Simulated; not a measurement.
# NaNb: what a guessed cell relaxes into, part 2 of 2

The task: take a trial cell of NaNb to zero force and stress.

DFT PBE, scalar-relativistic, plane waves, PAW. The steps go on from the part before.

## 4. Spin check on a coarse mesh

Contents of input.yaml:

```yaml
crystal:
  lattice:
    - [3.4377989657, 0.0, 0.0]
    - [0.0, 3.4377989657, 0.0]
    - [0.0, 0.0, 3.4377989657]
  atoms:
    - { symbol: Na, position: [0.5, 0.5, 0.5] }
    - { symbol: Nb, position: [0.0, 0.0, 0.0], spin: 1.0 }
basis:
  ecutwfc: 420
kpoints:
  mp_grid: { grid: [6, 6, 6] }
hamiltonian:
  xc: pbe
scf:
  occupations: { method: gaussian, width: 0.1 }
  lower_state_search: "off"
output:
  forces: true
  stress: true
  eigenvalues: true
  populations: true
magnetization:
  spin_polarized: true
```

The run is started by

```sh
$ dft run input.yaml --threads 1 --pin off --max-ram 2560MiB --backend cpu --events-out ev --progress --plain --runs-dir out
```

Output (excerpt; [...] marks lines left out):

```text
[...]
SCF converged after 16 iterations
Magnetization: -0.0000 μB (11.0000 up, 11.0000 down)
Absolute magnetization: 0.0000 μB (∫|ρ↑−ρ↓|, with the PAW one-centre terms)
Spin contamination: 0.0000 ħ² per cell (⟨S²⟩ above its minimum at these occupations)
Per-site moments (μB) at R_I (Å): [(-1.2771050778481952e-7, 1.2281037604275282), (-1.8637932149245898e-6, 1.2281037604275282)]
Free energy (F): -6035.647367 eV
[...]
E sigma→0 (E₀):  -6035.642795 eV
Entropy (-TS):   -0.009144 eV (-4.572 meV/atom)
Fermi energy:    10.033234 eV
[...]
--- Forces (eV/Å), atoms counted from 1 ---
  atom   1  Na     0.00000000    -0.00000000    -0.00000000
  atom   2  Nb    -0.00000000    -0.00000000    -0.00000000
[...]
--- Stress (GPa, compression-positive) ---
        0.098172       0.000000       0.000000
       -0.000000       0.098172      -0.000000
        0.000000      -0.000000       0.098172
  P = ⅓ Tr σ = 0.0982 GPa (0.982 kbar)
--- Band table (eV; the first three rows and the last of 40) ---
  k-point 0 ↑: bands = ["-45.1706", "-41.0612", "-21.1333", "-21.1333", "-21.1333", "-12.9922", "-12.9922", "-12.9922", "5.0100", "8.4422", "8.4422", "11.7514", "11.7514", "11.7514", "18.0702", "18.0702"]
[...]
--- Löwdin populations: 2 sites ---
  site symbol       q [e]    m [muB]
     0     Na      8.6419    -0.0000
     1     Nb     13.2633    -0.0000
  spilling = 0.004311 (of n_electrons = 22.000000)
```

Wall time 2.3 s (1 thread of Arm Neoverse V2, shared host); peak memory 0.28 GiB.

By site:

| atom | Löwdin electrons |
| --- | --- |
| Na1 | 8.64 |
| Nb2 | 13.26 |

The same cell is solved with trial moments on Nb. The largest site moment that stays is 0.00 μB and the cell's total 0.00 μB. The workflow keeps spin only above 0.25 μB on a site, so the next run goes without spin.

## 5. Final relaxation

The end of the coarse run is made exact in the group found at a tolerance of 0.06 Å and reduced to its primitive cell.

Contents of input.yaml:

```yaml
crystal:
  lattice:
    - [3.4377989657, 0.0, 0.0]
    - [0.0, 3.4377989657, 0.0]
    - [0.0, 0.0, 3.4377989657]
  atoms:
    - { symbol: Na, position: [0.5, 0.5, 0.5] }
    - { symbol: Nb, position: [0.0, 0.0, 0.0] }
basis:
  ecutwfc: 420
kpoints:
  mp_grid: { grid: [16, 16, 16] }
hamiltonian:
  xc: pbe
scf:
  occupations: { method: gaussian, width: 0.1 }
output:
  forces: true
  stress: true
  eigenvalues: true
relax:
  adjacent_minimum: "off"
  f_tol: 0.01
  max_steps: 80
  cell: { stress_tol: 0.05 }
```

The run is started by

```sh
$ dft run input.yaml --threads 1 --pin off --max-ram 2560MiB --backend cpu --events-out ev --progress --plain --runs-dir out
```

Output (excerpt; [...] marks lines left out):

```text
Warning: RAYON_NUM_THREADS=1 ignored (pool sized by the plan → 1); use --threads N
[...]
Pseudopotentials: kind: paw
Pseudopotential: Na, paw, valence charge 9, recommended cutoff 420 eV (normal), Na.paw
Pseudopotential: Nb, paw, valence charge 13, recommended cutoff 420 eV (normal), Nb.paw
Functional definition: PBE
[...]
Crystal: 2 atoms, lattice volume = 40.629 Å³
Basis set: ecut = 420 eV, 799 PW (Γ), exchange–correlation on 48×48×48 points (8 copies of the dense FFT grid, shifted against one another)
Bands: 15, of which v1, the nominal top of the filled ones, is band 11 counted from 1 (10 counted from 0)
Symmetry: 48 space group operations
Space group: Pm-3m (ITA 221), of the structure as read, at distance tolerance 3.4e-5 Å
k-points: 165 of 4096
[...]
SCF iter   1: F=—  HF=-6035.633665 eV  |F-HF|=—  |Δ(HF+E_count)|=         —  Δρ=2.25e-3  dr2=1.68e-3  ethr=1.77e-3  ⟨swp⟩=5.0  Hψ=11640  notcnv=0
[...]
       -0.000810      -0.000000       0.000000
       -0.000000      -0.000810       0.000000
        0.000000       0.000000      -0.000810
  P = ⅓ Tr σ = -0.0008 GPa (-0.008 kbar)
--- Band table (eV; the first three rows and the last of 165) ---
  k-point 0: bands = ["-45.2509", "-41.1505", "-21.2123", "-21.2123", "-21.2123", "-13.0812", "-13.0812", "-13.0812", "4.9578", "8.3894", "8.3894", "11.6727", "11.6727", "11.6727", "17.9721"]
[...]
--- Relaxed structure (3 steps of the walk, 3 accepted, 1 SCFs on fresh bases) ---
  F+E_penalty+E_count = -6035.63409018 eV   max|allowed force component| = 4.575e-29 eV/Å   (the final SCF, on the basis selected at the relaxed cell)
  cell:  # Å, volume = 40.8407 Å³
    - [3.443746298205024, -9.629649721936178e-35, -1.9259299443872356e-34]
    - [-9.629649721936178e-35, 3.443746298205024, -1.6049416203226965e-35]
    - [-1.6049416203226964e-34, -1.6049416203226965e-35, 3.443746298205024]
  atoms:
    - { symbol: Na, position: [0.5000000000000001, 0.5000000000000001, 0.5000000000000001] }
    - { symbol: Nb, position: [2.4276278249373483e-34, -7.469624076729942e-35, 9.33703009592145e-36] }
```

Wall time 15 s (1 thread of Arm Neoverse V2, shared host); peak memory 0.38 GiB.

Step by step:

| step | E - E(step 1) (eV/cell) | largest force component (eV/Å) | pressure (GPa) | volume (Å³) |
| --- | --- | --- | --- | --- |
| 1 | 0.0000 | 0.0000 | 0.31 | 40.63 |
| 2 | -0.0002 | 0.0000 | -0.10 | 40.91 |
| 3 | -0.0002 | 0.0000 | 0.00 | 40.84 |
| 4 | -0.0002 | 0.0000 | 0.00 | 40.84 |

Step 1 is the start. Step 4 repeats the geometry before it on a plane-wave basis chosen anew for that cell, so its energy need not be comparable with the rows above.

|  | before | after | change |
| --- | --- | --- | --- |
| a (Å) | 3.438 | 3.444 | +0.2 % |
| b (Å) | 3.438 | 3.444 | +0.2 % |
| c (Å) | 3.438 | 3.444 | +0.2 % |
| volume (Å³/atom) | 20.31 | 20.42 | +0.5 % |
| shortest distance (Å) | 2.977 | 2.982 | +0.2 % |
| space group (0.01 Å) | Pm-3m | Pm-3m | same |

The run keeps the 48 symmetry operations of the start, so it could not have lowered the symmetry.

## 6. Variant: dispersion d4, occupations.method methfessel_paxton, occupations.width 0.3, chi_scale 0.1

Contents of input.yaml:

```yaml
crystal:
  lattice:
    - [3.4437462982, 0.0, 0.0]
    - [0.0, 3.4437462982, 0.0]
    - [0.0, 0.0, 3.4437462982]
  atoms:
    - { symbol: Na, position: [0.5, 0.5, 0.5] }
    - { symbol: Nb, position: [0.0, 0.0, 0.0] }
basis:
  ecutwfc: 420
kpoints:
  mp_grid: { grid: [16, 16, 16] }
hamiltonian:
  xc: pbe
  dispersion: d4
scf:
  occupations: { method: methfessel_paxton, width: 0.3 }
  initial_density: { chi_scale: 0.1 }
output:
  forces: true
  eigenvalues: true
  stress: true
```

The run is started by

```sh
$ dft run input.yaml --threads 1 --pin off --max-ram 2560MiB --backend cpu --events-out ev --progress --plain --runs-dir out
```

Output (excerpt; [...] marks lines left out):

```text
Warning: RAYON_NUM_THREADS=1 ignored (pool sized by the plan → 1); use --threads N
[...]
Pseudopotentials: kind: paw
Pseudopotential: Na, paw, valence charge 9, recommended cutoff 420 eV (normal), Na.paw
Pseudopotential: Nb, paw, valence charge 13, recommended cutoff 420 eV (normal), Nb.paw
Functional definition: PBE
[...]
Crystal: 2 atoms, lattice volume = 40.841 Å³
Basis set: ecut = 420 eV, 799 PW (Γ), exchange–correlation on 48×48×48 points (8 copies of the dense FFT grid, shifted against one another)
Bands: 15, of which v1, the nominal top of the filled ones, is band 11 counted from 1 (10 counted from 0)
Symmetry: 48 space group operations
Space group: Pm-3m (ITA 221), of the structure as read, at distance tolerance 3.4e-5 Å
k-points: 165 of 4096
[...]
SCF iter   1: F=—  HF=-6037.316714 eV  |F-HF|=—  |Δ(HF+E_count)|=         —  Δρ=8.30e-2  dr2=4.81e0  ethr=3.10e-3  ⟨swp⟩=5.0  Hψ=10914  notcnv=0
[...]
SCF converged after 7 iterations
Stability not checked: this state was not tested for a lower state beside it, because cold or Methfessel-Paxton smearing, or corrected tetrahedra, fill the levels in a way that the test cannot read (fill_not_monotonic; see scf.lower_state_search)
Free energy (F): -6035.885748 eV
[...]
E sigma→0 (E₀):  -6035.885437 eV
Entropy (-TS):   -0.001243 eV (-0.622 meV/atom)
Fermi energy:    9.972764 eV
[...]
--- Forces (eV/Å), atoms counted from 1 ---
  atom   1  Na     0.00000000    -0.00000000    -0.00000000
  atom   2  Nb    -0.00000000     0.00000000     0.00000000
[...]
--- Stress (GPa, compression-positive) ---
       -1.060707      -0.000000       0.000000
        0.000000      -1.060707       0.000000
        0.000000       0.000000      -1.060707
  P = ⅓ Tr σ = -1.0607 GPa (-10.607 kbar)
--- Band table (eV; the first three rows and the last of 165) ---
  k-point 0: bands = ["-45.2538", "-41.1534", "-21.2148", "-21.2148", "-21.2148", "-13.0842", "-13.0842", "-13.0842", "4.9581", "8.3890", "8.3890", "11.6716", "11.6716", "11.6716", "17.9722"]
[...]
```

Wall time 4 s (1 thread of Arm Neoverse V2, shared host); peak memory 0.33 GiB.

| run | ending | energy change | pressure (GPa) | gap (eV) | force (eV/Å) | cycles | time |
| --- | --- | --- | --- | --- | --- | --- | --- |
| step 5 | converged | 0 | 0.0 | 0.00 | 0.00 | - | 15 s |
| variant | converged | -129.2 meV/atom (σ→0) (offset of the dispersion model) | -1.1 | 0.00 | 0.00 | 7 | 4 s |

Changing the dispersion term, smearing and start moves the energy by -129.2 meV/atom (σ→0 values), and the pressure goes from 0.0 to -1.1 GPa.

## 7. Results

This closing draws on all 2 parts. Changes of volume or cell count from the first structure of part 1.

| quantity | value |
| --- | --- |
| symmetry at the end (tolerance 0.05 Å) | space group Pm-3m (No. 221) |
| conventional cell | a = 3.444 Å, b = 3.444 Å, c = 3.444 Å, α = 90.00°, β = 90.00°, γ = 90.00° |
| volume | 20.42 Å³/atom |
| energy over the elements | +1.54 eV/atom |
| gap on the mesh | none (metal) |

**Reading.** The space group Pm-3m (No. 221) is kept, and the volume per atom grows by 15.9 % from the first guess. The formation energy is positive, so the separate elements lie lower. No finished test with a distortion of lower symmetry is shown, so the end may be a saddle point. Other magnetic orders were not searched.
